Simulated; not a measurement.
**MgB2: lattice vibrations and screening**

This session takes MgB2 and sets out to get the zone-centre modes.

Method: DFT r2SCAN, scalar-relativistic, plane waves, PAW.

2 further runs of the same task are left out: 2 set aside as unsound or not needed.

## Step 1: The system as given

It takes space group P6/mmm (No. 191, hexagonal). The conventional cell has a = 3.069 Å, b = 3.069 Å, c = 3.513 Å, α = 90.00°, β = 90.00°, γ = 120.00°. Around Mg (site symmetry 6/mmm) lie 12 B at 2.49 Å. Around B (site symmetry -6m2) lie 3 B at 1.77 Å and 6 Mg at 2.49 Å.

Coordinates:

```xyz
3
Lattice="3.0687 0.0000 0.0000 -1.5343 2.6576 0.0000 0.0000 0.0000 3.5130" Properties=species:S:1:pos:R:3 pbc="T T T"
Mg    0.0000    0.0000    0.0000
B     0.0000    1.7717    1.7565
B     1.5343    0.8859    1.7565
```

This cell was relaxed beforehand with the same method: volume 9.55 Å³/atom, gap on the mesh none (metal).

## Step 2: Zone-centre modes

input.yaml reads:

```yaml
crystal:
  lattice:
    - [3.0686969421, 0.0, 0.0]
    - [-1.534348471, 2.6575695083, 0.0]
    - [0.0, 0.0, 3.512991097]
  atoms:
    - { symbol: Mg, position: [0.0, 0.0, 0.0] }
    - { symbol: B, position: [0.3333333333, 0.6666666667, 0.5] }
    - { symbol: B, position: [0.6666666667, 0.3333333333, 0.5] }
basis:
  ecutwfc: 500
kpoints:
  mp_grid: { grid: [15, 15, 12] }
hamiltonian:
  xc: r2scan
scf:
  occupations: { method: fermi_dirac, width: 0.15 }
output:
  eigenvalues: true
phonons:
  method: dfpt
  eigenvectors: true
```

The run is started by

```console
$ dft run input.yaml --threads 1 --pin off --max-ram 2560MiB --backend cpu --events-out ev --progress --plain --runs-dir out
```

What does the calculation give? Wanted: optical modes at Γ.

**Answer**, as computed:

| quantity | value |
| --- | --- |
| optical modes at Γ | 341 to 708 cm⁻¹ |

No zone-centre mode is imaginary. That tests stability at Γ alone. Measured lines, each beside the nearest calculated frequency (matched by position alone): 620 measured, 576 calculated cm⁻¹; the first is 620 cm⁻¹ (300 K; powder; “Raman spectrum and lattice parameters of MgB2 as a function of pressure”, 2001, arxiv:cond-mat/0104042). For a metal these values are sensitive to the k mesh.

**Sources of the measured values.**

“Raman spectrum and lattice parameters of MgB2 as a function of pressure”, 2001, arxiv:cond-mat/0104042 reports, for a powder of MgB2 at 300 K: Raman line 620 cm⁻¹.

Wall-clock times: r2SCAN cell relaxation (2 runs, 3 atoms), 18 to 19 s each on one thread of Intel Xeon 6975P-C (Granite Rapids); r2SCAN phonon run, 3.5 min on one thread of Intel Xeon Platinum 8375C (Ice Lake). This isn't a like-for-like benchmark. The hosts were shared, so the times are rough. The program was a development build.
